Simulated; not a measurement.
# Zr2Ni: relaxation and properties, part 3 of 3

Aim: for Zr2Ni, relax cell and atoms, see whether it has a gap, which orbitals make up the states near it and how charge is shared and compare with the cell as listed.

DFT PBEsol, scalar-relativistic, plane waves, PAW. Earlier steps stand in the parts before.

## 4. Electronic structure at the relaxed geometry

input.yaml

```yaml
crystal:
  lattice:
    - [-3.2106419913, 3.2106419913, 2.5737259491]
    - [3.2106419913, -3.2106419913, 2.5737259491]
    - [3.2106419913, 3.2106419913, -2.5737259491]
  atoms:
    - { symbol: Zr, position: [0.163108072, 0.663108072, 0.8262161441] }
    - { symbol: Zr, position: [0.663108072, 0.836891928, 0.5] }
    - { symbol: Zr, position: [0.836891928, 0.336891928, 0.1737838559] }
    - { symbol: Zr, position: [0.336891928, 0.163108072, 0.5] }
    - { symbol: Ni, position: [0.75, 0.75, 0.0] }
    - { symbol: Ni, position: [0.25, 0.25, 0.0] }
basis:
  ecutwfc: 420
kpoints:
  mp_grid: { grid: [10, 10, 10] }
  band_path:
    path:
      - [[0.0, 0.0, 0.0], [0.0, 0.0, 0.5], [-0.5, 0.5, 0.5], [0.0, 0.0, 0.0], [0.41065004, 0.41065004, -0.41065004]]
      - [[-0.41065004, 0.58934996, 0.41065004], [-0.5, 0.5, 0.5]]
      - [[0.0, 0.0, 0.5], [0.25, 0.25, 0.25], [0.0, 0.5, 0.0], [0.0, 0.0, 0.0]]
    npoints: 14
hamiltonian:
  xc: pbesol
scf:
  occupations: { method: gaussian, width: 0.1 }
  n_extra_bands: 15
output:
  forces: true
  stress: true
  eigenvalues: true
  populations: true
  dos: { projected: true, de: 0.02, nscf_kmesh: { grid: [15, 15, 15] } }
  bader: true
  write_density: true
  write_potential: true
  elf: true
  volumetric_format: npy
```

Run with:

```bash
$ dft run input.yaml --threads 1 --pin off --max-ram 2560MiB --backend cpu --events-out ev --progress --plain --runs-dir out
```

What it wrote:

```text
Warning: RAYON_NUM_THREADS=1 ignored (pool sized by the plan → 1); use --threads N
scf.n_extra_bands = 15 over 42 filled bands (N_el = 84.0): the run solves 57 bands
Engine: dft, aarch64-unknown-linux-gnu
Pseudopotentials: kind: paw
Pseudopotential: Zr, paw, valence charge 12, recommended cutoff 420 eV (normal), Zr.paw
Pseudopotential: Ni, paw, valence charge 18, recommended cutoff 420 eV (normal), Ni.paw
Functional definition: PBEsol
  exchange = pbesol_x
  correlation = pbesol_c
Crystal: 6 atoms, lattice volume = 106.122 Å³
Basis set: ecut = 420 eV, 2105 PW (Γ), exchange–correlation on 72×72×72 points (8 copies of the dense FFT grid, shifted against one another)
Bands: 57, of which v1, the nominal top of the filled ones, is band 42 counted from 1 (41 counted from 0)
Symmetry: 16 space group operations
Space group: I4/mcm (ITA 140), of the structure as read, at distance tolerance 4.7e-5 Å
k-points: 102 of 1000
Non-local potential: Zr, projectors of the file, l = 0: 3, l = 1: 2, l = 2: 2, l = 3: 2
Non-local potential: Ni, projectors of the file, l = 0: 3, l = 1: 2, l = 2: 3, l = 3: 1
PAW form: soft (Blöchl's): semilocal exchange-correlation on the pseudo side does not see the compensation charge
PAW frozen core: Zr, regenerated for the run's functional, and the local potential with it (the file was generated under x = pbe(κ = 0.804, μ = 0.2195149727645171), c = pbe(β = 0.06672455060314922))
PAW frozen core: Ni, regenerated for the run's functional, and the local potential with it (the file was generated under x = pbe(κ = 0.804, μ = 0.2195149727645171), c = pbe(β = 0.06672455060314922))
PAW one-centre angular grid: Zr, 590 points (default); XC on 64 Gauss nodes
PAW one-centre angular grid: Ni, 590 points (default); XC on 64 Gauss nodes
Initial density: superposition of atomic densities (neutral atoms: chi_scale 0, normalization atom), corrected by the library's trained network
Initial wavefunctions: pseudopotential atomic-orbital guess
Functional: x = pbesol(κ = 0.804, μ = 0.12345679012345678), c = pbesol(β = 0.046)
SCF iter   1: F=—  HF=-28126.623808 eV  |F-HF|=—  |Δ(HF+E_count)|=         —  Δρ=1.80e-2  dr2=2.81e-1  ethr=1.77e-3  ⟨swp⟩=5.1  Hψ=18210  notcnv=0  defer=73
preconditioner: auto → Kerker (q_TF=auto, 2.624 Å⁻¹)  [metal: Δε(μ)=0.003 eV  Ē_g=14.662 eV  σ=0.100 eV  W_gap=0.02  n_scr=34 (ndim 8)  ℏωp=27.9 eV  f_vac=0.000  D(μ)=5.99/eV (n_scr^D=70)]
SCF iter   2: F=—  HF=-28126.608695 eV  |F-HF|=—  |Δ(HF+E_count)|=   1.51e-2  Δρ=6.17e-3  dr2=4.34e-2  ethr=3.35e-4  ⟨swp⟩=2.0  Hψ=7264  notcnv=0  defer=162
SCF iter   3: F=—  HF=-28126.606171 eV  |F-HF|=—  |Δ(HF+E_count)|=   2.52e-3  Δρ=1.75e-3  dr2=5.37e-3  ethr=5.16e-5  ⟨swp⟩=1.0  Hψ=5085  notcnv=0  defer=162
SCF iter   4: F=—  HF=-28126.605667 eV  |F-HF|=—  |Δ(HF+E_count)|=   5.04e-4  Δρ=1.95e-4  dr2=6.95e-5  ethr=6.39e-6  ⟨swp⟩=1.3  Hψ=5190  notcnv=0  defer=162
SCF iter   5: F=—  HF=-28126.605641 eV  |F-HF|=—  |Δ(HF+E_count)|=   2.61e-5  Δρ=4.19e-5  dr2=1.49e-6  ethr=8.28e-8  ⟨swp⟩=2.0  Hψ=8571  notcnv=0  defer=162
SCF iter   6: F=—  HF=-28126.605641 eV  |F-HF|=—  |Δ(HF+E_count)|=   2.70e-7  Δρ=2.34e-5  dr2=4.90e-7  ethr=1.19e-10  ⟨swp⟩=12.7  Hψ=41711  notcnv=0
SCF iter   7: F=-28126.605641 eV  HF=-28126.605641 eV  |F-HF|=2.82e-9  |Δ(HF+E_count)|=   4.35e-8  Δρ=3.97e-6  dr2=8.16e-9  ethr=1.19e-10  ⟨swp⟩=6.0  Hψ=33530  notcnv=0
SCF 1 converged in 7 iterations: F = -28126.605641 eV  dr2 = 8.16e-9
NSCF: frozen V_eff on 115 k-points
NSCF: frozen V_eff on 288 k-points
SCF converged after 7 iterations
Free energy (F): -28126.605641 eV
Harris-Foulkes:  -28126.605641 eV  (|F-HF|=2.82e-9)
Internal energy: -28126.575788 eV  (E = F + TS)
E sigma→0 (E₀):  -28126.590715 eV
Entropy (-TS):   -0.029853 eV (-4.975 meV/atom)
Fermi energy:    15.846991 eV
--- Per-component energies (eV) ---
  E_band       = -940.074386
  E_kinetic    = 1907.366115
  E_local      = -11469.155253  (includes V_loc(G=0)·N_el)
  E_nonlocal   = 1596.100747
  E_hartree    = 4690.639781
  E_xc         = -814.614009
  E_vxc        = -985.122220  (∫ρ·V_xc dr)
  E_paw        = -14788.504354  (= ΣΔE_a)
  E_vpaw       = -1370.542411  (= ΣTr[D̂ρ^β])
  E_aug_tail   = 0.001043  (compensation charges beyond the density's cutoff)
  E_ewald      = -9249.467318
  E_core_change = 1.057459  (= ΣΔE_core)
  E_smearing   = -0.029853  (= −TS)
  E_closure    = 0.000000  (closes the sum)
  Σ components = -28126.605641   (vs F -28126.605641, Δ=0.00e0)
--- Forces (eV/Å), atoms counted from 1 ---
  atom   1  Zr     0.00024365     0.00024365     0.00000000
  atom   2  Zr    -0.00024365     0.00024365     0.00000000
  atom   3  Zr    -0.00024365    -0.00024365     0.00000000
  atom   4  Zr     0.00024365    -0.00024365     0.00000000
  atom   5  Ni     0.00000000     0.00000000     0.00000000
  atom   6  Ni     0.00000000     0.00000000     0.00000000
  max |Σ_I F_I| component: 4.34e-18 eV/Å
--- Stress (GPa, compression-positive) ---
       -0.002637       0.000000       0.000000
        0.000000      -0.002637       0.000000
        0.000000       0.000000      -0.000697
  P = ⅓ Tr σ = -0.0020 GPa (-0.020 kbar)
--- Band table (eV; the first three rows and the last of 102) ---
  k-point 0: bands = ["-87.2643", "-87.2571", "-47.8642", "-47.7897", "-47.7897", "-47.7832", "-47.7820", "-47.7820", "-32.4422", "-32.3307", "-32.2321", "-32.2321", "-10.8263", "-10.7310", "-10.7148", "-10.7148", "-10.5865", "-10.5865", "-10.3968", "-10.3553", "-10.2967", "-10.0313", "-10.0313", "-9.9735", "9.1726", "12.0048", "12.2613", "12.5645", "12.5645", "13.2643", "13.5440", "13.6071", "13.6232", "14.3062", "14.3062", "14.4252", "14.9075", "14.9075", "14.9964", "15.6655", "15.6655", "15.8872", "15.9620", "16.2364", "16.2364", "16.4746", "17.7113", "17.7202", "17.7646", "18.1789", "18.1789", "20.0630", "20.5690", "20.5690", "21.0745", "22.6567", "23.3432"]
  k-point 1: bands = ["-87.2643", "-87.2571", "-47.8642", "-47.7897", "-47.7897", "-47.7832", "-47.7820", "-47.7820", "-32.4386", "-32.3309", "-32.2356", "-32.2321", "-10.8163", "-10.7491", "-10.7309", "-10.7155", "-10.5843", "-10.5585", "-10.3897", "-10.3337", "-10.3061", "-10.0538", "-10.0314", "-9.9782", "9.2708", "12.0602", "12.1992", "12.6029", "12.6058", "13.2106", "13.5289", "13.5372", "13.5916", "14.3098", "14.3339", "14.3668", "14.8910", "14.9668", "14.9846", "15.5811", "15.6210", "15.8910", "15.8955", "16.2436", "16.2556", "16.4985", "17.7426", "17.7988", "17.8538", "18.1140", "18.1401", "20.1262", "20.4672", "20.6631", "21.1050", "22.4574", "22.7584"]
  k-point 2: bands = ["-87.2643", "-87.2571", "-47.8643", "-47.7898", "-47.7897", "-47.7832", "-47.7820", "-47.7820", "-32.4283", "-32.3312", "-32.2455", "-32.2320", "-10.7874", "-10.7756", "-10.7671", "-10.7173", "-10.5758", "-10.5071", "-10.3770", "-10.3270", "-10.2812", "-10.1146", "-10.0324", "-9.9924", "9.5525", "12.0961", "12.2148", "12.6454", "12.7150", "13.0754", "13.3253", "13.5238", "13.5673", "14.1868", "14.3189", "14.3781", "14.6948", "14.9580", "15.0554", "15.4356", "15.6251", "15.7088", "15.9523", "16.2447", "16.3163", "16.4991", "17.8022", "17.9832", "18.0453", "18.0623", "18.1012", "20.2093", "20.2727", "20.8276", "21.1813", "21.9347", "22.1954"]
  k-point 101: bands = ["-87.2643", "-87.2571", "-47.8643", "-47.7898", "-47.7898", "-47.7832", "-47.7820", "-47.7820", "-32.3276", "-32.3276", "-32.2992", "-32.2823", "-11.0183", "-10.8265", "-10.7060", "-10.5366", "-10.4628", "-10.4628", "-10.3977", "-10.2327", "-10.2198", "-10.2198", "-10.1003", "-10.1003", "11.5983", "12.5333", "12.5333", "12.5802", "12.7367", "13.2531", "13.3798", "13.3798", "13.4253", "13.4388", "13.5793", "13.6098", "14.2722", "14.2722", "15.1549", "15.1690", "15.1690", "15.5893", "15.8011", "16.7444", "17.1786", "17.1831", "17.1831", "17.3815", "18.3112", "18.7592", "18.9373", "18.9373", "20.3815", "20.4582", "20.4582", "20.5773", "21.0988"]
--- Löwdin populations: 6 sites ---
  site symbol       q [e]
     0     Zr     12.0062
     1     Zr     12.0062
     2     Zr     12.0062
     3     Zr     12.0062
     4     Ni     17.6857
     5     Ni     17.6857
  spilling = 0.007188 (of n_electrons = 84.000000)
--- Bader charges: 6 sites ---
  site symbol  charge [e]  shift [e]
     0     Zr      0.6326     0.0000
     1     Zr      0.6326     0.0000
     2     Zr      0.6326     0.0000
     3     Zr      0.6326     0.0000
     4     Ni     -1.2659     0.0000
     5     Ni     -1.2644     0.0000
  estimated error of the sums over rays = 5.8e-4 e
```

It took 2.3 min on 1 thread of Arm Neoverse V2, shared host; peak memory 1.1 GiB.

Site by site:

| atom | Löwdin electrons | Bader charge (e) | Bader volume (Å³) |
| --- | --- | --- | --- |
| Zr1 | 12.01 | +0.63 | 18.2 |
| Zr2 | 12.01 | +0.63 | 18.2 |
| Zr3 | 12.01 | +0.63 | 18.2 |
| Zr4 | 12.01 | +0.63 | 18.2 |
| Ni5 | 17.69 | -1.27 | 16.7 |
| Ni6 | 17.69 | -1.26 | 16.7 |

The Löwdin counts miss 0.60 of the 84 electrons, which the atomic orbitals do not span, so they are no charges.

bands.tsv at the labelled points (eV, zero at the Fermi level; the bands nearest the Fermi level):

| point | band 39 | band 40 | band 41 | band 42 | band 43 | band 44 | band 45 | band 46 |
| --- | --- | --- | --- | --- | --- | --- | --- | --- |
| Γ | -0.85 | -0.18 | -0.18 | 0.04 | 0.12 | 0.39 | 0.39 | 0.63 |
| X | -0.85 | -0.82 | -0.56 | -0.47 | 0.36 | 0.45 | 0.58 | 0.71 |
| M | -0.69 | -0.68 | -0.68 | -0.26 | -0.05 | 0.90 | 1.33 | 1.34 |
| Γ | -0.85 | -0.18 | -0.18 | 0.04 | 0.12 | 0.39 | 0.39 | 0.63 |
| Z | -0.89 | -0.56 | -0.51 | -0.51 | 0.00 | 0.95 | 1.50 | 1.50 |
| Z0 | -0.89 | -0.56 | -0.51 | -0.51 | 0.00 | 0.95 | 1.50 | 1.50 |
| M | -0.69 | -0.68 | -0.68 | -0.26 | -0.05 | 0.90 | 1.33 | 1.34 |
| X | -0.85 | -0.82 | -0.56 | -0.47 | 0.36 | 0.45 | 0.58 | 0.71 |
| P | -0.22 | -0.22 | -0.06 | -0.06 | 0.01 | 0.01 | 0.52 | 0.52 |
| N | -0.62 | -0.62 | -0.20 | -0.20 | 0.66 | 0.66 | 0.82 | 0.82 |
| Γ | -0.85 | -0.18 | -0.18 | 0.04 | 0.12 | 0.39 | 0.39 | 0.63 |

States per cell in windows of 1 eV, from dos.tsv and pdos.tsv (zero at the Fermi level):

| from | to | total | Zr 5s | Zr 4d | Ni 3d |
| --- | --- | --- | --- | --- | --- |
| -6 | -5 | 0.80 | 0.35 | 0.08 | 0.03 |
| -5 | -4 | 1.28 | 0.34 | 0.32 | 0.08 |
| -4 | -3 | 6.87 | 1.03 | 2.29 | 3.06 |
| -3 | -2 | 12.18 | 0.33 | 2.15 | 9.25 |
| -2 | -1 | 6.89 | 0.41 | 2.16 | 4.01 |
| -1 | 0 | 7.85 | 0.39 | 5.76 | 1.23 |
| 0 | 1 | 6.57 | 0.35 | 4.66 | 0.81 |
| 1 | 2 | 4.97 | 0.22 | 3.66 | 0.63 |
| 2 | 3 | 4.02 | 0.11 | 3.45 | 0.29 |
| 3 | 4 | 4.09 | 0.12 | 3.57 | 0.18 |

The solved bands begin to run out at 4.9 eV, so nothing above is shown.

A further 48 or so states lie below the table's range.

Axes a, b and c in the maps are those of this run's conventional cell (a, b, c = 6.421, 6.421, 5.147 Å).

Density in a lattice plane of the grid's cell (edges 6.42 and 6.42 Å, at 0.000 of the third edge), which holds Zr.

Values in e/Å³, 12 rows by 12 columns:
```
0.27 0.24 0.29 1.80 3.61 2.09 0.31 0.17 0.16 0.16 0.18 0.24
0.20 0.18 0.41 3.24 3.13 3.61 0.45 0.16 0.17 0.26 0.41 0.29
0.26 0.16 0.26 1.62 3.23 1.80 0.26 0.16 0.26 1.62 3.24 1.80
0.45 0.16 0.17 0.26 0.41 0.29 0.20 0.18 0.41 3.23 3.13 3.61
0.31 0.17 0.16 0.16 0.18 0.24 0.27 0.24 0.29 1.80 3.62 2.10
0.20 0.31 0.45 0.26 0.20 0.27 0.32 0.27 0.20 0.26 0.45 0.31
0.31 2.10 3.62 1.80 0.29 0.24 0.27 0.24 0.18 0.16 0.16 0.17
0.45 3.61 3.13 3.23 0.41 0.18 0.20 0.29 0.41 0.26 0.17 0.16
0.26 1.80 3.24 1.62 0.26 0.16 0.26 1.80 3.23 1.62 0.26 0.16
0.20 0.29 0.41 0.26 0.17 0.16 0.45 3.61 3.13 3.24 0.41 0.18
0.27 0.24 0.18 0.16 0.16 0.17 0.31 2.09 3.61 1.80 0.29 0.24
0.32 0.27 0.20 0.26 0.45 0.31 0.20 0.31 0.45 0.26 0.20 0.27
```
Columns run along the first of these edges and rows up along the second, over one cell in 12 and 12 even steps from the bottom left corner. Atoms in the plane (fractional): Zr at (0.66, 0.16), Zr at (0.84, 0.66), Zr at (0.34, 0.84), Zr at (0.16, 0.34).

ELF in the same plane.

Ten even steps from '0' (0.09) to '9' (0.79):
```
444311589862012211123444
443104997996114543212234
333117950498214542100012
022116973697103321356520
002113899984002113899984
103321356520022116973697
214542100012333117950498
114543212234443104997896
012111123444444311589862
001221002444344420012210
026898511344444432111121
169879940134443221234541
289405971133321000124541
179637961122002565312330
048999831120048999831120
002565312330179637961122
321000124541289405971133
443221234541169979940134
444432111221026898511344
344420012210001221002444
```
Columns run along the first of these edges and rows up along the second, over one cell in 24 and 20 even steps from the bottom left corner. Atoms in the plane (fractional): Zr at (0.66, 0.16), Zr at (0.84, 0.66), Zr at (0.34, 0.84), Zr at (0.16, 0.34).

Both are smooth fields of the valence electrons: close to the nuclei they are not physical.

Maxima of ELF outside the ion cores: 0.56 between the atoms, 1.9 Å from Zr.

## 5. The cell as listed, for comparison

input.yaml

```yaml
crystal:
  lattice:
    - [-3.2385, 3.2385, 2.6205]
    - [3.2385, -3.2385, 2.6205]
    - [3.2385, 3.2385, -2.6205]
  atoms:
    - { symbol: Zr, position: [0.1629, 0.6629, 0.8258] }
    - { symbol: Zr, position: [0.6629, 0.8371, 0.5] }
    - { symbol: Zr, position: [0.8371, 0.3371, 0.1742] }
    - { symbol: Zr, position: [0.3371, 0.1629, 0.5] }
    - { symbol: Ni, position: [0.75, 0.75, 0.0] }
    - { symbol: Ni, position: [0.25, 0.25, 0.0] }
basis:
  ecutwfc: 420
kpoints:
  mp_grid: { grid: [10, 10, 10] }
hamiltonian:
  xc: pbesol
scf:
  occupations: { method: gaussian, width: 0.1 }
output:
  forces: true
  stress: true
  eigenvalues: true
  populations: true
```

Run with:

```bash
$ dft run input.yaml --threads 1 --pin off --max-ram 2560MiB --backend cpu --events-out ev --progress --plain --runs-dir out
```

What it wrote, shortened:

```text
Warning: RAYON_NUM_THREADS=1 ignored (pool sized by the plan → 1); use --threads N
[...]
[... 4 set-up lines as earlier in the session ...]
[...]
Crystal: 6 atoms, lattice volume = 109.934 Å³
[...]
--- Stress (GPa, compression-positive) ---
       -4.115126       0.000000       0.000000
        0.000000      -4.115126      -0.000000
       -0.000000       0.000000      -4.730592
  P = ⅓ Tr σ = -4.3203 GPa (-43.203 kbar)
--- Band table (eV; the first three rows and the last of 102) ---
[...]
--- Löwdin populations: 6 sites ---
  site symbol       q [e]
     0     Zr     11.9924
     1     Zr     11.9924
     2     Zr     11.9924
     3     Zr     11.9924
     4     Ni     17.6997
     5     Ni     17.6997
  spilling = 0.007513 (of n_electrons = 84.000000)
```

Run time: 32 s. Hardware: 1 thread of Arm Neoverse V2, shared host; peak memory 0.64 GiB.

Site by site:

```
atom  Löwdin electrons
 Zr1             11.99
 Zr2             11.99
 Zr3             11.99
 Zr4             11.99
 Ni5             17.70
 Ni6             17.70
```

The Löwdin counts miss 0.63 of the 84 electrons, which the atomic orbitals do not span, so they are no charges.

## 6. Atoms relaxed in the listed cell

input.yaml, as its differences from that of step 5:

```diff
@@ -24,2 +24,5 @@
   eigenvalues: true
-  populations: true
+relax:
+  adjacent_minimum: "off"
+  f_tol: 0.01
+  max_steps: 40
```

Run with:

```bash
$ dft run input.yaml --threads 1 --pin off --max-ram 2560MiB --backend cpu --events-out ev --progress --plain --runs-dir out
```

What it wrote, shortened:

```text
[...]
relax step   3: F+E_penalty+E_count = -28126.55301598 eV  Δ(F+E_penalty+E_count) = -2.062e-3 eV  max|allowed force component| = 1.750e-3 eV/Å  Δτ_max = 0.0101 Å  (6 SCF iters, accepted)
SCF converged after 6 iterations
Free energy (F): -28126.553016 eV
[...]
E sigma→0 (E₀):  -28126.537598 eV
Entropy (-TS):   -0.030837 eV (-5.139 meV/atom)
Fermi energy:    15.210275 eV
[...]
    - { symbol: Zr, position: [0.6640008262118853, 0.8359991737881147, 0.5] }
    - { symbol: Zr, position: [0.8359991737881147, 0.33599917378811484, 0.17199834757622967] }
    - { symbol: Zr, position: [0.33599917378811495, 0.16400082621188514, 0.5000000000000001] }
    - { symbol: Ni, position: [0.7499999999999999, 0.7499999999999999, 6.695705866824175e-20] }
    - { symbol: Ni, position: [0.24999999999999997, 0.24999999999999997, 6.695705866824175e-20] }
```

It took 77 s on 1 thread of Arm Neoverse V2, shared host; peak memory 0.66 GiB.

## 7. Results

The summary covers parts 1 to 3. Changes of volume or cell count from the first structure of part 1.

```
                                                               quantity                                                                      value
                                            relaxed cell (conventional)  a = 6.421 Å, b = 6.421 Å, c = 5.147 Å, α = 90.00°, β = 90.00°, γ = 90.00°
                                                   space group (0.01 Å)                                                           I4/mcm (No. 140)
                                                                 volume                                                              17.69 Å³/atom
formation energy (elements from runs with the same settings, not shown)                                                              -0.35 eV/atom
                                                                    gap                                                               none (metal)
                                              states at the Fermi level                                                       8.03 per eV per cell
                                                          Bader charges                                              Zr +0.63, Ni -1.27 to -1.26 e
                                                            listed cell            9.3 meV/atom above the relaxed cell, -4.3 GPa, gap none (metal)
                                             listed cell, atoms relaxed            8.9 meV/atom above the relaxed cell, -4.2 GPa, gap none (metal)
```

In words: The relaxed volume is 3.5 % smaller than at the start. That is more than thermal expansion of the reported cell explains. Bands cross the Fermi level: a metal at this level of theory. Of the projected weight within 0.25 eV of the Fermi level, the largest part is Zr 4d (76 %). Bader charges go up to 1.3 e. The listed cell costs 8.9 meV/atom and carries a pressure of -4.2 GPa at this level. A spin-polarised run here lost its starting moments, which speaks against magnetism, though one start doesn't rule it out.
